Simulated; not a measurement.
**Molecular dynamics of Y₈Al₈Si₈HN**

input.yaml

```yaml
accuracy: low
crystal:
  lattice:
    - [10.2983, 0.0, 0.0]
    - [0.0, 5.7085, 0.0]
    - [0.0, 0.0, 18.99214]
  atoms:
    - { symbol: "Y", position: [0.3058, 0.75, 0.0526534] }
    - { symbol: "Y", position: [0.1942, 0.25, 0.1578221] }
    - { symbol: Al, position: [0.0, 0.5, 0.0526534] }
    - { symbol: Al, position: [0.0, 0.0, 0.0526534] }
    - { symbol: Si, position: [0.0992, 0.75, 0.1578221] }
    - { symbol: Si, position: [0.4008, 0.25, 0.0526534] }
    - { symbol: "Y", position: [0.8058, 0.75, 0.1578221] }
    - { symbol: "Y", position: [0.6942, 0.25, 0.0526534] }
    - { symbol: Al, position: [0.5, 0.5, 0.1578221] }
    - { symbol: Al, position: [0.5, 0.0, 0.1578221] }
    - { symbol: Si, position: [0.5992, 0.75, 0.0526534] }
    - { symbol: Si, position: [0.9008, 0.25, 0.1578221] }
    - { symbol: "Y", position: [0.3058, 0.75, 0.2629909] }
    - { symbol: "Y", position: [0.1942, 0.25, 0.3681597] }
    - { symbol: Al, position: [0.0, 0.5, 0.2629909] }
    - { symbol: Al, position: [0.0, 0.0, 0.2629909] }
    - { symbol: Si, position: [0.0992, 0.75, 0.3681597] }
    - { symbol: Si, position: [0.4008, 0.25, 0.2629909] }
    - { symbol: "Y", position: [0.8058, 0.75, 0.3681597] }
    - { symbol: "Y", position: [0.6942, 0.25, 0.2629909] }
    - { symbol: Al, position: [0.5, 0.5, 0.3681597] }
    - { symbol: Al, position: [0.5, 0.0, 0.3681597] }
    - { symbol: Si, position: [0.5992, 0.75, 0.2629909] }
    - { symbol: Si, position: [0.9008, 0.25, 0.3681597] }
    - { symbol: "N", position: [0.5994026, 0.730816, 0.580684] }
    - { symbol: H, position: [0.5918334, 0.7198428, 0.6349169] }
basis:
  ecutwfc: 420.0
kpoints:
  mp_grid: { grid: [1, 2, 1] }
hamiltonian:
  xc: pbe
scf:
  occupations: { method: fermi_dirac, width: 0.15 }
  lower_state_search: "off"
md:
  timestep: 0.5
  n_steps: 240
  ensemble: nve
  initial_velocities: zero
  seed: 509514
  initial_site_velocities:
    - { site: 24, velocity: [0.003877, 0.0, -0.010653] }
    - { site: 25, velocity: [0.003877, 0.0, -0.010653] }
  constraints: [{ sites: [0, 2, 3, 5, 7, 10] }]
```

Command:

```bash
$ dft run input.yaml --threads 2 --pin off --max-ram 5120MiB --backend cpu --events-out ev --progress --plain --runs-dir out
```

It starts from an unrelaxed structure (largest force component 0.70 eV/Å).

Output, in part (step lines):

```
md step     0: t =     0.00 fs  T =    38.7 K  F+E_penalty+E_count = -40577.84293926 eV  E_kin = 0.099999 eV  conserved = -40577.74294008 eV  (18 SCF iters)
md step     1: t =     0.50 fs  T =    39.4 K  F+E_penalty+E_count = -40577.84468688 eV  E_kin = 0.101742 eV  conserved = -40577.74294485 eV  (8 SCF iters)
md step     2: t =     1.00 fs  T =    40.2 K  F+E_penalty+E_count = -40577.84689777 eV  E_kin = 0.103941 eV  conserved = -40577.74295701 eV  (9 SCF iters)
md step     3: t =     1.50 fs  T =    41.2 K  F+E_penalty+E_count = -40577.84938394 eV  E_kin = 0.106412 eV  conserved = -40577.74297164 eV  (8 SCF iters)
md step     4: t =     2.00 fs  T =    42.1 K  F+E_penalty+E_count = -40577.85191747 eV  E_kin = 0.108934 eV  conserved = -40577.74298325 eV  (7 SCF iters)
md step     5: t =     2.50 fs  T =    43.1 K  F+E_penalty+E_count = -40577.85431794 eV  E_kin = 0.111330 eV  conserved = -40577.74298756 eV  (3 SCF iters)
md step     6: t =     3.00 fs  T =    43.9 K  F+E_penalty+E_count = -40577.85651638 eV  E_kin = 0.113533 eV  conserved = -40577.74298337 eV  (3 SCF iters)
md step     7: t =     3.50 fs  T =    44.7 K  F+E_penalty+E_count = -40577.85857413 eV  E_kin = 0.115601 eV  conserved = -40577.74297283 eV  (5 SCF iters)
[... lines left out ...]
md step   240: t =   120.00 fs  T =  1913.4 K  F+E_penalty+E_count = -40582.69060474 eV  E_kin = 4.946585 eV  conserved = -40577.74402004 eV  (7 SCF iters)
```

The steps, from the saved trajectory:

| time (fs) | T (K) | potential energy less start (eV) | conserved less start (meV/atom) |
| --- | --- | --- | --- |
| 0.0 | 39 | 0.000 | 0.00 |
| 4.0 | 46 | -0.018 | 0.00 |
| 8.0 | 56 | -0.046 | 0.00 |
| 12.0 | 70 | -0.080 | 0.00 |
| 16.0 | 85 | -0.120 | 0.00 |
| 20.0 | 103 | -0.165 | 0.00 |
| 24.0 | 121 | -0.214 | 0.00 |
| 28.0 | 140 | -0.263 | 0.00 |
| 32.0 | 160 | -0.313 | 0.00 |
| 36.0 | 181 | -0.368 | 0.00 |
| 40.0 | 207 | -0.434 | 0.00 |
| 44.0 | 239 | -0.517 | 0.00 |
| 48.0 | 281 | -0.625 | 0.00 |
| 52.0 | 338 | -0.773 | 0.00 |
| 56.0 | 416 | -0.976 | 0.00 |
| 60.0 | 525 | -1.256 | 0.00 |
| 64.0 | 665 | -1.619 | 0.00 |
| 68.0 | 837 | -2.063 | 0.00 |
| 72.0 | 1039 | -2.585 | 0.00 |
| 76.0 | 1254 | -3.143 | 0.00 |
| 80.0 | 1463 | -3.682 | -0.02 |
| 84.0 | 1555 | -3.921 | -0.06 |
| 88.0 | 1297 | -3.255 | -0.05 |
| 92.0 | 1001 | -2.487 | 0.07 |
| 96.0 | 1484 | -3.738 | -0.04 |
| 100.0 | 2043 | -5.184 | -0.10 |
| 104.0 | 2065 | -5.240 | -0.05 |
| 108.0 | 1797 | -4.547 | -0.01 |
| 112.0 | 1573 | -3.966 | 0.03 |
| 116.0 | 1676 | -4.233 | 0.00 |
| 120.0 | 1913 | -4.848 | -0.04 |

The run went to its last step. The conserved energy stayed within 0.1 meV per atom of its start (net change -0.042 meV per atom), so the integration is sound. A run of 0.12 ps of so small a system gives no equilibrium averages. Limits of this set-up: coarse k mesh, slab without dipole correction, low accuracy level.

Mean squared displacements from the first frame to the last: Y 0.04 Å², Al 0.01 Å², Si 0.01 Å², N 9.74 Å², H 10.43 Å².

Last frame:

```xyz
26
Lattice="10.2983 0.0000 0.0000 0.0000 5.7085 0.0000 0.0000 0.0000 18.9921" Properties=species:S:1:pos:R:3
Y 3.149 4.281 1.000
Y 2.069 1.427 2.904
Al 0.000 2.854 1.000
Al 0.000 0.000 1.000
Si 1.011 4.282 2.964
Si 4.128 1.427 1.000
Y 8.220 4.282 2.903
Y 7.149 1.427 1.000
Al 5.151 2.872 3.106
Al 5.148 -0.016 3.108
Si 6.171 4.281 1.000
Si 9.262 1.428 3.000
Y 3.118 4.280 5.094
Y 1.839 1.426 7.201
Al 0.014 2.853 4.994
Al 0.010 -0.002 4.997
Si 1.093 4.276 7.023
Si 3.990 1.430 5.099
Y 8.629 4.287 7.353
Y 7.192 1.425 5.064
Al 5.226 2.748 7.065
Al 5.240 0.032 7.129
Si 6.267 4.281 5.127
Si 9.338 1.424 7.011
N 5.109 4.293 8.098
H 5.810 4.421 8.857
```

Time of the run: 22 min on 2 threads of Arm Neoverse V2 (shared host), peak memory 1.7 GiB.
